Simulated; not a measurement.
**Ge: relaxation and properties**

Aim: for Ge, find the equilibrium cell, see whether it has a gap, which orbitals make up the states near it and how charge is shared, get the carriers' masses and measure the bulk modulus from energies at several volumes.

Program: an electronic-structure code. Level of theory: DFT r2SCAN, scalar-relativistic, plane waves, PAW. These are calculated values, not measurements.

1 further run of the same task is left out (it didn't finish).

### Step 1. Starting point

The structure is hexagonal, space group P6_3/mmc (No. 194). Conventional cell: a = 4.003 Å, b = 4.003 Å, c = 13.157 Å, α = 90.00°, β = 90.00°, γ = 120.00°. Around Ge (site symmetry 3m) lie 4 Ge at 2.45 Å. Ge (site symmetry 3m) has 4 Ge at 2.45 to 2.47 Å as nearest neighbours.

Structure file:

```
Ge
1.0
     4.00312    0.00000    0.00000
    -2.00156    3.46680    0.00000
     0.00000    0.00000   13.15671
Ge
8
Direct
  0.00000 0.00000 0.40685
  0.00000 0.00000 0.59315
  0.00000 0.00000 0.90685
  0.00000 0.00000 0.09315
  0.33333 0.66667 0.34406
  0.66667 0.33333 0.65594
  0.66667 0.33333 0.84406
  0.33333 0.66667 0.15594
```

The structure comes from the Materials Project (structure only).

### Step 2. Quick check of gap, pressure and forces

File input.yaml:

```yaml
crystal:
  lattice:
    - [4.0031158814, 0.0, 0.0]
    - [-2.0015579407, 3.4668000476, 0.0]
    - [0.0, 0.0, 13.15670686]
  atoms:
    - { symbol: Ge, position: [0.0, 0.0, 0.40685116] }
    - { symbol: Ge, position: [0.0, 0.0, 0.59314884] }
    - { symbol: Ge, position: [0.0, 0.0, 0.90685116] }
    - { symbol: Ge, position: [0.0, 0.0, 0.09314884] }
    - { symbol: Ge, position: [0.33333333, 0.66666667, 0.34405843] }
    - { symbol: Ge, position: [0.66666667, 0.33333333, 0.65594157] }
    - { symbol: Ge, position: [0.66666667, 0.33333333, 0.84405843] }
    - { symbol: Ge, position: [0.33333333, 0.66666667, 0.15594157] }
basis:
  ecutwfc: 500
kpoints:
  mp_grid: { grid: [6, 6, 2] }
hamiltonian:
  xc: r2scan
scf:
  occupations: { method: gaussian, width: 0.1 }
output:
  forces: true
  stress: true
  eigenvalues: true
```

Run with:

```bash
dft run input.yaml --threads 2 --pin off --max-ram 5120MiB --backend cpu --events-out ev --progress --plain --runs-dir out
```

The log of the run, shortened:

```text
[...]
SCF converged after 7 iterations
Free energy (F): -34423.113067 eV
[...]
E sigma→0 (E₀):  -34423.112891 eV
Entropy (-TS):   -0.000353 eV (-0.044 meV/atom)
Fermi energy:    8.507446 eV
[...]
--- Forces (eV/Å), atoms counted from 1 ---
  atom   1  Ge    -0.00000000    -0.00000000    -0.01663387
  atom   2  Ge     0.00000000     0.00000000     0.01663387
  atom   3  Ge     0.00000000     0.00000000    -0.01663387
  atom   4  Ge    -0.00000000    -0.00000000     0.01663387
  atom   5  Ge    -0.00000000     0.00000000     0.01299067
  atom   6  Ge     0.00000000    -0.00000000    -0.01299067
  atom   7  Ge     0.00000000    -0.00000000     0.01299067
  atom   8  Ge     0.00000000     0.00000000    -0.01299067
[...]
--- Stress (GPa, compression-positive) ---
        0.022635      -0.000000       0.000000
       -0.000000       0.022635       0.000000
        0.000000       0.000000      -0.268566
  P = ⅓ Tr σ = -0.0744 GPa (-0.744 kbar)
--- Band table (eV; the first three rows and the last of 14) ---
[...]
```

It took 15 s on 2 threads of AMD EPYC 7R43 (Zen 3), shared host; peak memory 0.93 GiB.

The probe gives pressure -0.1 GPa, largest force 0.02 eV/Å, gap on this mesh 0.28 eV. The gap decides the next run's mesh: 12×12×4 points and a smearing of 0.01 eV.

(Part 1 of 4 ends here.)
